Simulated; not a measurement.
# LiAuF6: a trial structure relaxed, part 2 of 2

Where does LiAuF6 go from the start given, structure listed in a database for this formula (R-3, No. 148)?

DFT r2SCAN, scalar-relativistic, plane waves, PAW. Earlier steps stand in the parts before.

## Step 3: Relaxing cell and atoms

The input, input.yaml:

```yaml
crystal:
  lattice:
    - [2.4689904051, 1.425472275, 4.5196389735]
    - [-2.4689904051, 1.425472275, 4.5196389735]
    - [0.0, -2.85094455, 4.5196389735]
  atoms:
    - { symbol: Li, position: [0.5, 0.5, 0.5] }
    - { symbol: Au, position: [0.0, 0.0, 0.0] }
    - { symbol: F, position: [0.75849136, 0.39050833, 0.09764537] }
    - { symbol: F, position: [0.09764537, 0.75849136, 0.39050833] }
    - { symbol: F, position: [0.39050833, 0.09764537, 0.75849136] }
    - { symbol: F, position: [0.24150864, 0.60949167, 0.90235463] }
    - { symbol: F, position: [0.90235463, 0.24150864, 0.60949167] }
    - { symbol: F, position: [0.60949167, 0.90235463, 0.24150864] }
basis:
  ecutwfc: 500
kpoints:
  mp_grid: { grid: [6, 6, 6] }
hamiltonian:
  xc: r2scan
scf:
  occupations: { method: gaussian, width: 0.02 }
output:
  forces: true
  stress: true
  eigenvalues: true
relax:
  adjacent_minimum: "off"
  f_tol: 0.01
  max_steps: 80
  cell: { stress_tol: 0.05 }
```

On the command line:

```
> dft run input.yaml --threads 1 --pin off --max-ram 2560MiB --backend cpu --events-out ev --progress --plain --runs-dir out
```

Output:

```text
Warning: RAYON_NUM_THREADS=1 ignored (pool sized by the plan → 1); use --threads N
Engine: dft, aarch64-unknown-linux-gnu
Pseudopotentials: kind: paw
Pseudopotential: Li, paw, valence charge 3, recommended cutoff 500 eV (meta_gga), Li.paw
Pseudopotential: Au, paw, valence charge 19, recommended cutoff 500 eV (meta_gga), Au.paw
Pseudopotential: F, paw, valence charge 7, recommended cutoff 500 eV (meta_gga), F.paw
Functional definition: r2SCAN
  parameter k0 = 0.174
  parameter k1 = 0.065
  parameter a1 = 4.9479
  exchange = r2scan_x(k0 = k0, k1 = k1, a1 = a1)
  correlation = r2scan_c
Crystal: 8 atoms, lattice volume = 95.441 Å³
Basis set: ecut = 500 eV, 2399 PW (Γ), exchange–correlation on 160×160×160 points (64 copies of the dense FFT grid, shifted against one another)
Bands: 40, of which v1, the nominal top of the filled ones, is band 32 counted from 1 (31 counted from 0)
Symmetry: 6 space group operations
Space group: R-3 (ITA 148), of the structure as read, at distance tolerance 4.6e-5 Å
k-points: 40 of 216
Non-local potential: Li, projectors of the file, l = 0: 3, l = 1: 2, l = 2: 1
Non-local potential: Au, projectors of the file, l = 0: 3, l = 1: 2, l = 2: 2, l = 3: 1
Non-local potential: F, projectors of the file, l = 0: 2, l = 1: 2, l = 2: 1
PAW form: soft (Blöchl's): semilocal exchange-correlation on the pseudo side does not see the compensation charge
PAW frozen core: Au, regenerated for the run's functional (the file was generated under x = pbe(κ = 0.804, μ = 0.2195149727645171), c = pbe(β = 0.06672455060314922))
PAW frozen core: F, regenerated for the run's functional (the file was generated under x = pbe(κ = 0.804, μ = 0.2195149727645171), c = pbe(β = 0.06672455060314922))
PAW one-centre angular grid: Li, 302 points (default); XC on 327 of its mesh's 2665 points in the sphere
PAW one-centre angular grid: Au, 590 points (default); XC on 160 Gauss nodes
PAW one-centre angular grid: F, 302 points (default); XC on 160 Gauss nodes
Initial density: superposition of atomic densities (neutral atoms: chi_scale 0, normalization atom), corrected by the library's trained network
Initial wavefunctions: pseudopotential atomic-orbital guess
Functional: x = r2scan, c = r2scan; τ floored in thin density (d = 2e-4 eV/Å³)
SCF iter   1: F=—  HF=-18222.753538 eV  |F-HF|=—  |Δ(HF+E_count)|=         —  Δρ=8.57e-3  dr2=5.18e-2  dr2_τ=3.62e-1  ethr=1.77e-3  ⟨swp⟩=6.7  Hψ=6695  notcnv=0  defer=2
preconditioner: auto → Resta (q_TF=auto, 2.553 Å⁻¹)  ε∞=3.3  [insulator: Δε(μ)=2.537 eV  Ē_g=18.330 eV  σ=0.020 eV  W_gap=1.00  n_scr=26 (ndim 8)  ℏωp=27.9 eV  f_vac=0.143  D(μ)=0.00/eV (n_scr^D=0)  ε∞_Penn≈3.3]
SCF iter   2: F=—  HF=-18222.852692 eV  |F-HF|=—  |Δ(HF+E_count)|=   9.92e-2  Δρ=4.44e-3  dr2=5.56e-3  dr2_τ=3.38e-3  ethr=8.10e-5  ⟨swp⟩=3.0  Hψ=3330  notcnv=0  defer=115
SCF iter   3: F=—  HF=-18222.854342 eV  |F-HF|=—  |Δ(HF+E_count)|=   1.65e-3  Δρ=2.16e-3  dr2=2.03e-3  dr2_τ=4.97e-4  ethr=8.69e-6  ⟨swp⟩=3.0  Hψ=2970  notcnv=0  defer=115
SCF iter   4: F=—  HF=-18222.854765 eV  |F-HF|=—  |Δ(HF+E_count)|=   4.23e-4  Δρ=2.82e-4  dr2=6.15e-5  dr2_τ=1.76e-5  ethr=3.18e-6  ⟨swp⟩=3.0  Hψ=2774  notcnv=0  defer=115
SCF iter   5: F=—  HF=-18222.854771 eV  |F-HF|=—  |Δ(HF+E_count)|=   5.22e-6  Δρ=1.11e-4  dr2=5.23e-6  dr2_τ=1.44e-6  ethr=9.60e-8  ⟨swp⟩=2.5  Hψ=2527  notcnv=0  defer=115
SCF iter   6: F=—  HF=-18222.854776 eV  |F-HF|=—  |Δ(HF+E_count)|=   5.23e-6  Δρ=1.91e-5  dr2=2.99e-7  dr2_τ=6.80e-8  ethr=8.18e-9  ⟨swp⟩=2.0  Hψ=2605  notcnv=0  defer=115
SCF iter   7: F=-18222.854776 eV  HF=-18222.854776 eV  |F-HF|=2.47e-9  |Δ(HF+E_count)|=   9.68e-8  Δρ=3.26e-6  dr2=7.52e-9  dr2_τ=6.25e-10  ethr=1.56e-10  ⟨swp⟩=10.0  Hψ=6818  notcnv=0
SCF 1 converged in 7 iterations: F = -18222.854776 eV  dr2 = 7.52e-9
relax step   1: F+E_penalty+E_count = -18222.85477593 eV  Δ(F+E_penalty+E_count) = +0.000e0 eV  max|allowed force component| = 1.991e-1 eV/Å  Δτ_max = 0.0000 Å  P = -0.811 GPa  Ω = 95.441 Å³  (7 SCF iters, dr2 threshold 1.00e-7 eV, accepted)
Crystal: 8 atoms, lattice volume = 95.794 Å³
Basis set: ecut = 500 eV, 2405 PW (Γ), exchange–correlation on 160×160×160 points (64 copies of the dense FFT grid, shifted against one another)
Initial density: handed on by an earlier stage of this run
Initial wavefunctions: those handed on with the density
iter 1 solved again at ethr=5.67e-6 eV; its pass at ethr=3.10e-3 eV (dr2=3.63e-3 eV) is discarded
SCF iter   1: F=—  HF=-18222.846725 eV  |F-HF|=—  |Δ(HF+E_count)|=         —  Δρ=5.11e-3  dr2=3.65e-3  dr2_τ=3.71e-2  ethr=5.67e-6  ⟨swp⟩=3.0  Hψ=5969  notcnv=0
preconditioner: auto → Resta (q_TF=auto, 2.551 Å⁻¹)  ε∞=3.3  [insulator: Δε(μ)=2.623 eV  Ē_g=18.238 eV  σ=0.020 eV  W_gap=1.00  n_scr=26 (ndim 8)  ℏωp=27.9 eV  f_vac=0.155  D(μ)=0.00/eV (n_scr^D=0)  ε∞_Penn≈3.3]
SCF iter   2: F=—  HF=-18222.861970 eV  |F-HF|=—  |Δ(HF+E_count)|=   1.52e-2  Δρ=2.53e-3  dr2=7.48e-4  dr2_τ=2.95e-4  ethr=5.67e-6  ⟨swp⟩=3.0  Hψ=3142  notcnv=0
SCF iter   3: F=—  HF=-18222.862446 eV  |F-HF|=—  |Δ(HF+E_count)|=   4.76e-4  Δρ=8.41e-4  dr2=1.19e-4  dr2_τ=4.70e-5  ethr=1.17e-6  ⟨swp⟩=3.0  Hψ=2773  notcnv=0
SCF iter   4: F=—  HF=-18222.862526 eV  |F-HF|=—  |Δ(HF+E_count)|=   7.93e-5  Δρ=1.37e-4  dr2=6.47e-6  dr2_τ=1.28e-6  ethr=1.87e-7  ⟨swp⟩=2.0  Hψ=2200  notcnv=0
SCF iter   5: F=-18222.862527 eV  HF=-18222.862527 eV  |F-HF|=6.25e-8  |Δ(HF+E_count)|=   1.52e-6  Δρ=2.83e-5  dr2=5.59e-7  dr2_τ=9.64e-8  ethr=1.25e-9  ⟨swp⟩=7.0  Hψ=6795  notcnv=0
SCF 2 converged in 5 iterations: F = -18222.862527 eV  dr2 = 5.59e-7
relax step   2: F+E_penalty+E_count = -18222.86252715 eV  Δ(F+E_penalty+E_count) = -7.751e-3 eV  max|allowed force component| = 6.452e-2 eV/Å  Δτ_max = 0.0097 Å  P = +0.050 GPa  Ω = 95.794 Å³  energy of the carried Pulay correction = -3.381e-4 eV  (5 SCF iters, dr2 threshold 8.00e-7 eV, accepted)
Crystal: 8 atoms, lattice volume = 96.803 Å³
Basis set: ecut = 500 eV, 2447 PW (Γ), exchange–correlation on 160×160×160 points (64 copies of the dense FFT grid, shifted against one another)
iter 1 solved again at ethr=5.26e-6 eV; its pass at ethr=3.10e-3 eV (dr2=3.37e-3 eV) is discarded
SCF iter   1: F=—  HF=-18222.838457 eV  |F-HF|=—  |Δ(HF+E_count)|=         —  Δρ=5.03e-3  dr2=3.33e-3  dr2_τ=4.02e-2  ethr=5.26e-6  ⟨swp⟩=3.0  Hψ=8691  notcnv=0
preconditioner: auto → Resta (q_TF=auto, 2.546 Å⁻¹)  ε∞=3.3  [insulator: Δε(μ)=2.655 eV  Ē_g=18.188 eV  σ=0.020 eV  W_gap=1.00  n_scr=26 (ndim 8)  ℏωp=27.7 eV  f_vac=0.162  D(μ)=0.00/eV (n_scr^D=0)  ε∞_Penn≈3.3]
SCF iter   2: F=—  HF=-18222.863680 eV  |F-HF|=—  |Δ(HF+E_count)|=   2.52e-2  Δρ=2.55e-3  dr2=9.48e-4  dr2_τ=2.68e-4  ethr=5.21e-6  ⟨swp⟩=3.0  Hψ=3241  notcnv=0
SCF iter   3: F=—  HF=-18222.864227 eV  |F-HF|=—  |Δ(HF+E_count)|=   5.46e-4  Δρ=6.74e-4  dr2=2.71e-4  dr2_τ=5.40e-5  ethr=1.48e-6  ⟨swp⟩=2.0  Hψ=2466  notcnv=0
SCF iter   4: F=—  HF=-18222.864201 eV  |F-HF|=—  |Δ(HF+E_count)|=   2.61e-5  Δρ=1.79e-4  dr2=1.59e-5  dr2_τ=2.16e-6  ethr=4.24e-7  ⟨swp⟩=2.0  Hψ=2199  notcnv=0
SCF iter   5: F=—  HF=-18222.864195 eV  |F-HF|=—  |Δ(HF+E_count)|=   5.69e-6  Δρ=4.52e-5  dr2=2.26e-6  dr2_τ=2.56e-7  ethr=2.49e-8  ⟨swp⟩=3.0  Hψ=3001  notcnv=0
SCF iter   6: F=—  HF=-18222.864195 eV  |F-HF|=—  |Δ(HF+E_count)|=   1.68e-7  Δρ=2.23e-5  dr2=2.81e-7  dr2_τ=3.26e-8  ethr=3.54e-9  ⟨swp⟩=3.0  Hψ=2880  notcnv=0
SCF iter   7: F=-18222.864195 eV  HF=-18222.864195 eV  |F-HF|=2.58e-9  |Δ(HF+E_count)|=   5.16e-8  Δρ=7.50e-6  dr2=2.04e-8  dr2_τ=2.86e-9  ethr=4.07e-10  ⟨swp⟩=5.3  Hψ=5874  notcnv=0
SCF 3 converged in 7 iterations: F = -18222.864195 eV  dr2 = 2.04e-8
relax step   3: F+E_penalty+E_count = -18222.86419486 eV  Δ(F+E_penalty+E_count) = -1.668e-3 eV  max|allowed force component| = 7.881e-3 eV/Å  Δτ_max = 0.0094 Å  P = +0.159 GPa  Ω = 96.803 Å³  energy of the carried Pulay correction = -1.293e-3 eV  (7 SCF iters, dr2 threshold 2.60e-7 eV, accepted)
Crystal: 8 atoms, lattice volume = 97.095 Å³
Basis set: ecut = 500 eV, 2483 PW (Γ), exchange–correlation on 160×160×160 points (64 copies of the dense FFT grid, shifted against one another)
iter 1 solved again at ethr=1.82e-7 eV; its pass at ethr=3.10e-3 eV (dr2=1.17e-4 eV) is discarded
SCF iter   1: F=—  HF=-18222.863065 eV  |F-HF|=—  |Δ(HF+E_count)|=         —  Δρ=7.95e-4  dr2=1.03e-4  dr2_τ=1.48e-3  ethr=1.82e-7  ⟨swp⟩=2.0  Hψ=7334  notcnv=0
preconditioner: auto → Resta (q_TF=auto, 2.545 Å⁻¹)  ε∞=3.3  [insulator: Δε(μ)=2.645 eV  Ē_g=18.190 eV  σ=0.020 eV  W_gap=1.00  n_scr=26 (ndim 8)  ℏωp=27.7 eV  f_vac=0.162  D(μ)=0.00/eV (n_scr^D=0)  ε∞_Penn≈3.3]
SCF iter   2: F=—  HF=-18222.864055 eV  |F-HF|=—  |Δ(HF+E_count)|=   9.91e-4  Δρ=4.06e-4  dr2=3.47e-5  dr2_τ=6.90e-6  ethr=1.60e-7  ⟨swp⟩=2.0  Hψ=3106  notcnv=0
SCF iter   3: F=—  HF=-18222.864057 eV  |F-HF|=—  |Δ(HF+E_count)|=   1.54e-6  Δρ=6.74e-5  dr2=2.55e-6  dr2_τ=5.22e-7  ethr=5.43e-8  ⟨swp⟩=2.0  Hψ=2440  notcnv=0
SCF iter   4: F=—  HF=-18222.864057 eV  |F-HF|=—  |Δ(HF+E_count)|=   4.77e-7  Δρ=2.63e-5  dr2=6.15e-7  dr2_τ=7.39e-8  ethr=3.99e-9  ⟨swp⟩=2.0  Hψ=2225  notcnv=0
SCF iter   5: F=—  HF=-18222.864057 eV  |F-HF|=—  |Δ(HF+E_count)|=   2.26e-8  Δρ=1.38e-5  dr2=2.00e-7  dr2_τ=2.93e-8  ethr=9.61e-10  ⟨swp⟩=2.2  Hψ=2390  notcnv=0
SCF iter   6: F=-18222.864057 eV  HF=-18222.864057 eV  |F-HF|=1.75e-8  |Δ(HF+E_count)|=   2.85e-8  Δρ=6.39e-6  dr2=3.50e-8  dr2_τ=1.62e-9  ethr=1.10e-10  ⟨swp⟩=3.9  Hψ=4495  notcnv=0
SCF 4 converged in 6 iterations: F = -18222.864057 eV  dr2 = 3.50e-8
relax step   4: F+E_penalty+E_count = -18222.86405735 eV  Δ(F+E_penalty+E_count) = +1.375e-4 eV  max|allowed force component| = 6.022e-4 eV/Å  Δτ_max = 0.0015 Å  P = +0.005 GPa  Ω = 97.095 Å³  energy of the carried Pulay correction = -1.566e-3 eV  (6 SCF iters, dr2 threshold 7.05e-8 eV, accepted)
Initial wavefunctions: pseudopotential atomic-orbital guess (no wavefunctions were taken with the density)
iter 1 solved again at ethr=3.15e-7 eV; its pass at ethr=3.10e-3 eV (dr2=2.02e-4 eV) is discarded
SCF iter   1: F=—  HF=-18222.863566 eV  |F-HF|=—  |Δ(HF+E_count)|=         —  Δρ=5.26e-4  dr2=5.34e-6  dr2_τ=2.58e-6  ethr=3.15e-7  ⟨swp⟩=3.0  Hψ=11272  notcnv=0
preconditioner: auto → Resta (q_TF=auto, 2.545 Å⁻¹)  ε∞=3.3  [insulator: Δε(μ)=2.645 eV  Ē_g=18.201 eV  σ=0.020 eV  W_gap=1.00  n_scr=26 (ndim 8)  ℏωp=27.7 eV  f_vac=0.162  D(μ)=0.00/eV (n_scr^D=0)  ε∞_Penn≈3.3]
SCF iter   2: F=—  HF=-18222.865642 eV  |F-HF|=—  |Δ(HF+E_count)|=   2.08e-3  Δρ=2.66e-4  dr2=1.35e-6  dr2_τ=5.24e-5  ethr=8.34e-9  ⟨swp⟩=2.0  Hψ=3035  notcnv=0
SCF iter   3: F=—  HF=-18222.865595 eV  |F-HF|=—  |Δ(HF+E_count)|=   4.67e-5  Δρ=1.61e-5  dr2=1.07e-7  dr2_τ=5.00e-8  ethr=2.11e-9  ⟨swp⟩=2.0  Hψ=2720  notcnv=0
SCF iter   4: F=—  HF=-18222.865595 eV  |F-HF|=—  |Δ(HF+E_count)|=   4.50e-8  Δρ=3.83e-6  dr2=7.27e-9  dr2_τ=5.18e-9  ethr=1.67e-10  ⟨swp⟩=2.2  Hψ=2379  notcnv=0
SCF iter   5: F=—  HF=-18222.865595 eV  |F-HF|=—  |Δ(HF+E_count)|=   1.96e-9  Δρ=1.41e-6  dr2=9.22e-10  dr2_τ=4.39e-10  ethr=1.14e-11  ⟨swp⟩=2.0  Hψ=2403  notcnv=0
SCF iter   6: F=-18222.865595 eV  HF=-18222.865595 eV  |F-HF|=5.82e-11  |Δ(HF+E_count)|=  7.57e-10  Δρ=3.45e-7  dr2=7.03e-11  dr2_τ=1.40e-11  ethr=1.00e-12  ⟨swp⟩=3.0  Hψ=5785  notcnv=0
SCF 5 converged in 6 iterations: F = -18222.865595 eV  dr2 = 7.03e-11
relax step   5: F+E_penalty+E_count = -18222.86559512 eV  Δ(F+E_penalty+E_count) = -1.538e-3 eV  max|allowed force component| = 6.351e-4 eV/Å  Δτ_max = 0.0000 Å  P = -0.009 GPa  Ω = 97.095 Å³  stress off target by 1.18e-2 GPa  SCF on the basis re-selected at this cell (its energy is not comparable with the rows above)  (6 SCF iters)
basis re-selected at this cell: Δ(F+E_penalty+E_count) = -1.538e-3 eV, ΔP = -0.015 GPa vs the last step (what re-selecting the basis moved, of the pressure what is left beyond the Pulay correction that the steps carried, after the strain that the cell walked since its last selection, with what the two solves' SCF thresholds leave and, on support functions, any second-order correction that the steps lacked; it is no measure of the basis error at this ecutwfc). This SCF's stress stands 1.18e-2 GPa from its target on what of the cell is left free (relax.cell.stress_tol is 5.00e-2 GPa) and its largest allowed force component is 6.35e-4 eV/Å (relax.f_tol is 1.00e-2 eV/Å): within both
SCF converged after 6 iterations
Free energy (F): -18222.865595 eV
Harris-Foulkes:  -18222.865595 eV  (|F-HF|=5.82e-11)
Internal energy: -18222.865595 eV  (E = F + TS)
E sigma→0 (E₀):  -18222.865595 eV
Fermi energy:    2.931105 eV
--- Per-component energies (eV) ---
  E_band       = -947.614227
  E_kinetic    = 1857.524630
  E_local      = -7012.661571  (includes V_loc(G=0)·N_el)
  E_nonlocal   = 476.650223
  E_hartree    = 2731.999409
  E_xc         = -698.961143
  E_vxc        = -1011.350723  (∫ρ·V_xc dr)
  E_paw        = -10962.824776  (= ΣΔE_a)
  E_vpaw       = -794.395327  (= ΣTr[D̂ρ^β])
  E_aug_tail   = 0.007133  (compensation charges beyond the density's cutoff)
  E_vtau       = 72.612472  (kinetic-family band-sum trace: ∫τ·v_τ [+ j·A + Jᵃ·Aᵃ] dr)
  E_ewald      = -4614.234828
  E_core_change = -0.364673  (= ΣΔE_core)
  E_smearing   = -0.000000  (= −TS)
  E_closure    = -0.000000  (closes the sum)
  Σ components = -18222.865595   (vs F -18222.865595, Δ=0.00e0)
--- Forces (eV/Å), atoms counted from 1 ---
  atom   1  Li     0.00000000     0.00000000     0.00000000
  atom   2  Au    -0.00000000     0.00000000     0.00000000
  atom   3  F      0.00021041     0.00061192    -0.00014449
  atom   4  F     -0.00063514    -0.00012374    -0.00014449
  atom   5  F      0.00042474    -0.00048818    -0.00014449
  atom   6  F     -0.00021041    -0.00061192     0.00014449
  atom   7  F      0.00063514     0.00012374     0.00014449
  atom   8  F     -0.00042474     0.00048818     0.00014449
  max |Σ_I F_I| component: 2.28e-18 eV/Å
--- Stress (GPa, compression-positive) ---
       -0.011759       0.000000       0.000000
       -0.000000      -0.011759       0.000000
        0.000000       0.000000      -0.004882
  P = ⅓ Tr σ = -0.0095 GPa (-0.095 kbar)
--- Band table (eV; the first three rows and the last of 40) ---
  k-point 0: bands = ["-107.4737", "-58.1579", "-58.1394", "-58.1394", "-40.9758", "-21.2666", "-20.6777", "-20.6777", "-20.4143", "-20.3428", "-20.3428", "-5.0312", "-5.0312", "-4.2396", "-4.0650", "-4.0650", "-3.6747", "-2.0362", "-2.0362", "-1.6751", "-0.5828", "-0.0704", "0.1492", "0.1492", "0.4007", "0.4007", "0.4194", "0.4402", "0.4402", "0.8165", "1.1256", "1.1256", "4.4983", "4.4983", "9.6325", "15.5439", "16.5470", "17.2662", "17.2662", "17.3987"]
  k-point 1: bands = ["-107.4737", "-58.1579", "-58.1394", "-58.1394", "-40.9758", "-21.2224", "-20.6931", "-20.6834", "-20.4094", "-20.3760", "-20.3423", "-5.0697", "-5.0433", "-4.1872", "-4.1035", "-4.0399", "-3.6690", "-2.0370", "-1.8653", "-1.6330", "-0.4894", "-0.1432", "-0.0110", "0.1008", "0.1879", "0.2558", "0.4031", "0.4583", "0.5267", "0.9794", "1.0869", "1.2180", "4.4432", "4.4776", "10.0025", "15.6405", "15.9418", "16.8059", "17.1902", "17.5983"]
  k-point 2: bands = ["-107.4737", "-58.1579", "-58.1394", "-58.1394", "-40.9757", "-21.1168", "-20.7185", "-20.6915", "-20.4997", "-20.3720", "-20.3379", "-5.1476", "-5.0824", "-4.1918", "-4.0690", "-3.9404", "-3.5891", "-2.0925", "-1.7013", "-1.4448", "-0.5517", "-0.3531", "-0.1562", "0.0570", "0.1390", "0.3237", "0.3819", "0.4134", "0.4420", "0.9017", "1.1088", "1.4274", "4.3218", "4.4475", "10.9121", "14.4890", "16.1903", "16.3619", "16.8749", "17.6651"]
  k-point 39: bands = ["-107.4737", "-58.1579", "-58.1394", "-58.1394", "-40.9757", "-21.0891", "-20.6888", "-20.6888", "-20.6155", "-20.3304", "-20.3304", "-5.1853", "-5.1853", "-4.0969", "-3.9761", "-3.9761", "-3.3948", "-1.7755", "-1.6041", "-1.6041", "-0.7262", "-0.3553", "-0.2002", "-0.2002", "-0.0255", "0.3523", "0.3523", "0.3566", "0.3566", "1.1341", "1.2926", "1.2926", "4.3300", "4.3300", "11.1593", "13.3071", "16.5998", "17.4941", "17.4941", "17.9571"]
--- Relaxed structure (4 steps of the walk, 4 accepted, 1 SCFs on fresh bases) ---
  F+E_penalty+E_count = -18222.86559512 eV   max|allowed force component| = 6.351e-4 eV/Å   (the final SCF, on the basis selected at the relaxed cell)
  cell:  # Å, volume = 97.0953 Å³
    - [2.4823227014748634, 1.4331696799120315, 4.548737882506442]
    - [-2.4823227014748634, 1.4331696799120315, 4.548737882506442]
    - [4.438888841928238e-19, -2.866339359824063, 4.548737882506442]
  atoms:
    - { symbol: Li, position: [0.4999999999999999, 0.4999999999999999, 0.4999999999999999] }
    - { symbol: Au, position: [-3.409081651645038e-20, -2.997399396983564e-20, 8.205632782056605e-20] }
    - { symbol: F, position: [0.7605414700559405, 0.3859786927614526, 0.09750627599016626] }
    - { symbol: F, position: [0.0975062759901662, 0.7605414700559405, 0.38597869276145264] }
    - { symbol: F, position: [0.3859786927614527, 0.09750627599016631, 0.7605414700559403] }
    - { symbol: F, position: [0.23945852994405936, 0.6140213072385474, 0.9024937240098337] }
    - { symbol: F, position: [0.9024937240098339, 0.23945852994405942, 0.6140213072385473] }
    - { symbol: F, position: [0.6140213072385474, 0.9024937240098336, 0.23945852994405942] }
```

It took 82 s on 1 thread of Arm Neoverse V2, shared host; peak memory 0.73 GiB.

Relaxation path:

```
step  E - E(step 1) (eV/cell)  largest force component (eV/Å)  pressure (GPa)  volume (Å³)
   1                   0.0000                          0.1991           -0.81        95.44
   2                  -0.0078                          0.0645            0.05        95.79
   3                  -0.0094                          0.0079            0.16        96.80
   4                  -0.0093                          0.0006            0.01        97.10
   5                  -0.0108                          0.0006           -0.01        97.10
```

Step 1 is the start. Step 5 repeats the geometry before it on a plane-wave basis chosen anew for that cell, so its energy need not be comparable with the rows above.

Lengths and angles in the start's conventional setting:

|  | before | after | change |
| --- | --- | --- | --- |
| a (Å) | 4.938 | 4.965 | +0.5 % |
| b (Å) | 4.938 | 4.965 | +0.5 % |
| c (Å) | 13.559 | 13.646 | +0.6 % |
| volume (Å³/atom) | 11.93 | 12.14 | +1.7 % |
| shortest distance (Å) | 1.919 | 1.910 | -0.5 % |
| space group (0.01 Å) | R-3 | R-3 | same |

The run keeps the 6 symmetry operations of the start, so it could not have lowered the symmetry.

## Step 4: Results

The summary covers parts 1 to 2. Changes of volume or cell count from the first structure of part 1.

Formation energies count from the elements, computed with the same settings in runs not shown here.

```
                          quantity                                                                        value
               cell (conventional)  a = 4.965 Å, b = 4.965 Å, c = 13.646 Å, α = 90.00°, β = 90.00°, γ = 120.00°
                       space group                                                                R-3 (No. 148)
                            volume                                                                12.14 Å³/atom
                   gap on the mesh                                                                      2.65 eV
formation energy from the elements                                                               -1.636 eV/atom
```

**Reading.** The space group stayed R-3, and from the first guess the volume went from 11.93 to 12.14 Å³/atom. With -1.64 eV/atom it lies under the elements, which doesn't yet make it stable against other compounds of them. Spin-orbit coupling is left out, which matters for the bands of Au.

The gaps are Kohn-Sham values of a semilocal functional, not quasiparticle or optical gaps. Such gaps usually fall short of the measured ones.
